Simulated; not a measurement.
# GeSbTe3: bonding charge in real space, part 2 of 2

For GeSbTe3 at its listed geometry, this session asks how the density differs from that of free atoms, which states sit where, how the density follows a moved atom, how expansion changes the bonding charge and how the functional moves the density.

DFT PBE, scalar-relativistic, plane waves, PAW. The steps go on from the part before.

### 6 The cell at 120 % of its volume

Fractional coordinates and the k mesh are kept.

input.yaml reads:

```yaml
crystal:
  lattice:
    - [-2.2352811007, 3.8716204354, 0.0]
    - [-4.4705622013, 0.0, 0.0]
    - [-2.2352811007, 1.2905401451, 10.4899943124]
  atoms:
    - { symbol: Ge, position: [0.402177, 0.402177, 0.793469] }
    - { symbol: Sb, position: [0.6023, 0.6023, 0.1931] }
    - { symbol: Te, position: [0.00164, 0.00164, 0.99508] }
    - { symbol: Te, position: [0.207425, 0.207425, 0.377725] }
    - { symbol: Te, position: [0.786457, 0.786457, 0.640629] }
basis:
  ecutwfc: 500
  fft_grid_basis: typed
kpoints:
  mp_grid: { grid: [9, 9, 8] }
hamiltonian:
  xc: pbe
  pseudopotentials: { kind: paw }
scf:
  occupations: { method: gaussian, width: 0.05 }
output:
  forces: true
  stress: true
  eigenvalues: true
  bader: true
  write_density: true
  volumetric_format: npy
  elf: true
```

On the command line:

```console
> dft run input.yaml --threads 2 --pin off --max-ram 4096MiB --backend cpu --events-out ev --progress --plain --runs-dir out
```

The program printed:

```text
Warning: crystal.symmetry: narrowed to the stabiliser of the k-point mesh — unitary ops 6 → 2; excluded 4 operations that carry a point of the 9×9×8 mesh (shift [0, 0, 0]) off the mesh (the run samples exactly the mesh kpoints.mp_grid names, as under crystal.symmetry.detect: false, and its converged state has the mesh's symmetry, not the crystal's; ε∞, the Born charges and the force constants of a linear response (`dielectric:` by the response, `phonons.method: dfpt`) are averaged over those of the crystal's operations that the state keeps within a tolerance, where `mesh_tensors`, `unaveraged_element` or `gamma_mean_max_change_ev_ang2` stands beside them; a row that `dielectric.field_direction` solves alone is averaged likewise, with nothing beside; a Γ-centred mesh of equal divisions is mapped onto itself by every operation and keeps the whole group, as does a half-shifted one under kpoints.further_shifts: images)
Warning: RAYON_NUM_THREADS=2 ignored (pool sized by the plan → 2); use --threads N
Engine: dft, aarch64-unknown-linux-gnu
Pseudopotentials: kind: paw
Pseudopotential: Ge, paw, valence charge 14, recommended cutoff 420 eV (normal), Ge.paw
Pseudopotential: Sb, paw, valence charge 15, recommended cutoff 420 eV (normal), Sb.paw
Pseudopotential: Te, paw, valence charge 16, recommended cutoff 420 eV (normal), Te.paw
Functional definition: PBE
  parameter kappa = 0.804
  parameter beta = 0.06672455060314922
  exchange = pbe_x(kappa = kappa, mu = beta*pi^2/3)
  correlation = pbe_c(beta = beta)
Crystal: 5 atoms, lattice volume = 181.564 Å³
Basis set: ecut = 500 eV, 4617 PW (Γ), exchange–correlation on 72×72×160 points (8 copies of the dense FFT grid, shifted against one another)
Bands: 47, of which v1, the nominal top of the filled ones, is band 39 counted from 1 (38 counted from 0)
Symmetry: 2 space group operations
k-points: 185 of 648 (time reversal used)
Non-local potential: Ge, projectors of the file, l = 0: 2, l = 1: 2, l = 2: 3, l = 3: 1
Non-local potential: Sb, projectors of the file, l = 0: 2, l = 1: 2, l = 2: 2, l = 3: 2
Non-local potential: Te, projectors of the file, l = 0: 2, l = 1: 2, l = 2: 2, l = 3: 2
PAW form: soft (Blöchl's): semilocal exchange-correlation on the pseudo side does not see the compensation charge
PAW one-centre angular grid: Ge, 590 points (default); XC on 64 Gauss nodes
PAW one-centre angular grid: Sb, 590 points (default); XC on 64 Gauss nodes
PAW one-centre angular grid: Te, 590 points (default); XC on 64 Gauss nodes
Initial density: superposition of atomic densities (neutral atoms: chi_scale 0, normalization atom), corrected by the library's trained network
Initial wavefunctions: pseudopotential atomic-orbital guess
Functional: x = pbe(κ = 0.804, μ = 0.2195149727645171), c = pbe(β = 0.06672455060314922)
SCF iter   1: F=—  HF=-31719.026418 eV  |F-HF|=—  |Δ(HF+E_count)|=         —  Δρ=2.42e-3  dr2=6.93e-2  ethr=1.77e-3  ⟨swp⟩=9.6  Hψ=36870  notcnv=0  defer=24
preconditioner: auto → LDOS  [metal: Δε(μ)=0.005 eV  Ē_g=7.696 eV  σ=0.050 eV  W_gap=0.06  n_scr=42 (ndim 8)  ℏωp=14.3 eV  f_vac=0.029  D(μ)=5.70/eV (n_scr^D=42)  β→1.0]
SCF iter   2: F=—  HF=-31719.017163 eV  |F-HF|=—  |Δ(HF+E_count)|=   9.26e-3  Δρ=1.31e-3  dr2=1.52e-2  ethr=9.00e-5  ⟨swp⟩=2.1  Hψ=13793  notcnv=0  defer=280
SCF iter   3: F=—  HF=-31719.015942 eV  |F-HF|=—  |Δ(HF+E_count)|=   1.22e-3  Δρ=9.75e-4  dr2=5.20e-3  ethr=1.97e-5  ⟨swp⟩=2.2  Hψ=15180  notcnv=0  defer=280
SCF iter   4: F=—  HF=-31719.014988 eV  |F-HF|=—  |Δ(HF+E_count)|=   9.54e-4  Δρ=3.90e-4  dr2=7.81e-4  ethr=6.75e-6  ⟨swp⟩=2.0  Hψ=15539  notcnv=0  defer=280
SCF iter   5: F=—  HF=-31719.014822 eV  |F-HF|=—  |Δ(HF+E_count)|=   1.66e-4  Δρ=1.26e-4  dr2=7.64e-5  ethr=1.01e-6  ⟨swp⟩=2.0  Hψ=15535  notcnv=0  defer=280
SCF iter   6: F=—  HF=-31719.014802 eV  |F-HF|=—  |Δ(HF+E_count)|=   2.00e-5  Δρ=4.46e-5  dr2=1.09e-5  ethr=9.92e-8  ⟨swp⟩=2.5  Hψ=15053  notcnv=0  defer=280
SCF iter   7: F=—  HF=-31719.014803 eV  |F-HF|=—  |Δ(HF+E_count)|=   9.07e-7  Δρ=2.09e-5  dr2=1.86e-6  ethr=1.41e-8  ⟨swp⟩=2.0  Hψ=11812  notcnv=0  defer=280
SCF iter   8: F=—  HF=-31719.014803 eV  |F-HF|=—  |Δ(HF+E_count)|=   3.06e-7  Δρ=8.35e-6  dr2=5.40e-7  ethr=2.41e-9  ⟨swp⟩=2.0  Hψ=14574  notcnv=0  defer=280
SCF iter   9: F=-31719.014802 eV  HF=-31719.014802 eV  |F-HF|=6.21e-8  |Δ(HF+E_count)|=   9.78e-8  Δρ=2.56e-6  dr2=7.26e-8  ethr=1.30e-10  ⟨swp⟩=10.5  Hψ=36272  notcnv=0
SCF 1 converged in 9 iterations: F = -31719.014802 eV  dr2 = 7.26e-8
SCF converged after 9 iterations
Free energy (F): -31719.014802 eV
Harris-Foulkes:  -31719.014802 eV  (|F-HF|=6.21e-8)
Internal energy: -31719.007785 eV  (E = F + TS)
E sigma→0 (E₀):  -31719.011294 eV
Entropy (-TS):   -0.007018 eV (-1.404 meV/atom)
Fermi energy:    6.321606 eV
--- Per-component energies (eV) ---
  E_band       = -1260.263049
  E_kinetic    = 845.302798
  E_local      = -8409.512883  (includes V_loc(G=0)·N_el)
  E_nonlocal   = -156.970281
  E_hartree    = 4429.964420
  E_xc         = -580.054600
  E_vxc        = -463.670185  (∫ρ·V_xc dr)
  E_paw        = -20575.455311  (= ΣΔE_a)
  E_vpaw       = -1935.341703  (= ΣTr[D̂ρ^β])
  E_aug_tail   = -0.000099  (compensation charges beyond the density's cutoff)
  E_ewald      = -7272.281829
  E_smearing   = -0.007018  (= −TS)
  E_closure    = -0.000000  (closes the sum)
  Σ components = -31719.014802   (vs F -31719.014802, Δ=0.00e0)
--- Forces (eV/Å), atoms counted from 1 ---
  atom   1  Ge     0.00002038    -0.00001177    -0.43751389
  atom   2  Sb     0.00026628    -0.00015374     0.25850199
  atom   3  Te    -0.00114269     0.00065973     0.38816744
  atom   4  Te     0.00139215    -0.00080376    -0.86879062
  atom   5  Te    -0.00053665     0.00030984     0.65966195
  max |Σ_I F_I| component: 2.69e-5 eV/Å
--- Stress (GPa, compression-positive) ---
       -5.629611       0.014076      -0.005392
        0.014076      -5.613357       0.003113
       -0.005392       0.003113      -6.021235
  P = ⅓ Tr σ = -5.7547 GPa (-57.547 kbar)
--- Band table (eV; the first three rows and the last of 185) ---
  k-point 0: bands = ["-30.0644", "-30.0528", "-30.0526", "-30.0240", "-30.0240", "-29.9685", "-29.9592", "-29.9591", "-29.9364", "-29.9364", "-29.8708", "-29.8645", "-29.8642", "-29.8486", "-29.8485", "-22.8199", "-22.8138", "-22.8137", "-22.8079", "-22.8078", "-18.1937", "-18.1912", "-18.1912", "-18.1835", "-18.1835", "-5.2205", "-4.4288", "-4.1951", "-1.2875", "-0.0420", "4.6474", "5.2345", "5.3140", "5.3145", "5.5096", "5.5099", "6.0468", "6.0471", "6.8226", "7.4111", "7.5509", "7.5512", "8.8812", "8.9535", "8.9538", "11.7247", "12.4045"]
  k-point 1: bands = ["-30.0644", "-30.0528", "-30.0526", "-30.0240", "-30.0240", "-29.9685", "-29.9592", "-29.9591", "-29.9364", "-29.9364", "-29.8708", "-29.8645", "-29.8642", "-29.8486", "-29.8485", "-22.8199", "-22.8138", "-22.8137", "-22.8079", "-22.8078", "-18.1937", "-18.1912", "-18.1912", "-18.1835", "-18.1835", "-5.2068", "-4.5244", "-4.0994", "-1.3372", "0.0042", "4.5781", "5.3072", "5.3085", "5.3090", "5.5263", "5.5266", "6.0250", "6.0253", "6.7696", "7.4695", "7.5833", "7.5836", "8.8545", "8.9203", "8.9205", "11.7138", "12.4264"]
  k-point 2: bands = ["-30.0644", "-30.0528", "-30.0526", "-30.0240", "-30.0240", "-29.9685", "-29.9592", "-29.9591", "-29.9364", "-29.9364", "-29.8708", "-29.8645", "-29.8642", "-29.8486", "-29.8485", "-22.8199", "-22.8138", "-22.8137", "-22.8079", "-22.8078", "-18.1937", "-18.1912", "-18.1912", "-18.1835", "-18.1835", "-5.1671", "-4.6726", "-3.9558", "-1.4486", "0.1061", "4.4467", "5.2973", "5.2978", "5.4507", "5.5690", "5.5693", "5.9692", "5.9695", "6.6584", "7.5943", "7.6657", "7.6660", "8.7853", "8.8351", "8.8354", "11.6806", "12.5295"]
  k-point 184: bands = ["-30.0640", "-30.0530", "-30.0527", "-30.0238", "-30.0232", "-29.9680", "-29.9595", "-29.9592", "-29.9363", "-29.9356", "-29.8704", "-29.8647", "-29.8643", "-29.8484", "-29.8478", "-22.8188", "-22.8143", "-22.8135", "-22.8084", "-22.8062", "-18.1931", "-18.1922", "-18.1915", "-18.1836", "-18.1823", "-3.9528", "-3.8021", "-3.7227", "-2.1751", "-1.0381", "2.3540", "3.4419", "3.6101", "4.1500", "4.6496", "4.8583", "4.9080", "5.3558", "5.9348", "8.2007", "8.3868", "9.0540", "9.6734", "9.8761", "10.2331", "10.7743", "11.5703"]
--- Bader charges: 5 sites ---
  site symbol  charge [e]  shift [e]
     0     Ge      0.4094     0.0000
     1     Sb      0.5077     0.0000
     2     Te     -0.3956     0.0000
     3     Te     -0.2505     0.0000
     4     Te     -0.2710     0.0000
  estimated error of the sums over rays = 4.1e-4 e
```

Wall time 4 min (2 threads of Arm Neoverse N1, shared host); peak memory 1.5 GiB.

Deformation density at this volume.

Deformation density in a lattice plane of the grid's cell (edges 4.47 and 10.80 Å, at 0.002 of the third edge), which holds Te.

Values in 10⁻³ e/Å³, 12 rows by 6 columns:
```
 -4.15   1.26   6.02  -1.69   2.23   5.89
 -1.09  -1.08  -0.16  -3.96  -3.90  -0.09
 -3.22  -4.33  -0.38  20.47  34.02   6.62
 -3.26  -2.64  -3.26  -0.72  11.64  -1.01
 -1.92  -1.26  -1.11  -3.42   0.09  -2.39
  5.93  -1.68  -1.61   5.92   1.53   1.61
 -3.10  -1.96   1.72  -4.91  -1.05  -0.35
 -0.74   3.19  13.36   3.29  -0.74  -1.55
 -2.68   6.90  28.83  17.77   0.20  -4.10
  2.25   0.22 -11.16 -11.08   0.28   2.24
-19.15  13.17   4.32  -4.03  13.89  -2.68
 10.89  -9.76   4.39   1.40   4.37  -9.84
```
Columns run along the first of these edges and rows up along the second, over one cell in 6 and 12 even steps from the bottom left corner. Atoms in the plane (fractional): Te at (0.00, 1.00).

Ge–Te (3.04 Å): Δρ is +0.06 e/Å³ at the midpoint.
Sb–Te (3.23 Å): Δρ is +0.05 e/Å³ at the midpoint.
Sb–Te (3.31 Å): Δρ is +0.03 e/Å³ at the midpoint.
Outside the cores the largest gain is 0.06 e/Å³, 1.5 Å from a Te nucleus, and the largest loss 0.05 e/Å³, at the edge of the Ge core regions.
The rearranged charge, half the integral of |Δρ|, is about 0.13 e an atom.
Bader charges: Ge +0.41, Sb +0.51 and Te −0.40 to −0.25 e.

### 7 Outcome

What follows sums up all 2 parts.

| quantity | value |
| --- | --- |
| gap on the mesh | none (metal) |
| pressure | 0.2 GPa |
| Bader charges | Ge +0.36, Sb +0.51, Te -0.37 to -0.24 e |
| the states at the Fermi level | Te 5p (75 %) |
| stiffness against the shift of Sb2 | 2.6 eV/Å² |
| at 120 % volume | -5.8 GPa, gap none (metal), Bader Ge +0.41, Sb +0.51, Te -0.40 to -0.25 e |

In words: Ge–Te (2.86 Å): Δρ is +0.07 e/Å³ at the midpoint. Sb–Te (3.04 Å): Δρ is +0.06 e/Å³ at the midpoint. Ge–Te goes from 2.86 to 3.04 Å with the volume, and the deformation density at its midpoint from +0.07 to +0.06 e/Å³. Some planned runs did not finish and are left out. The runs treat Sb, Te without spin-orbit coupling.
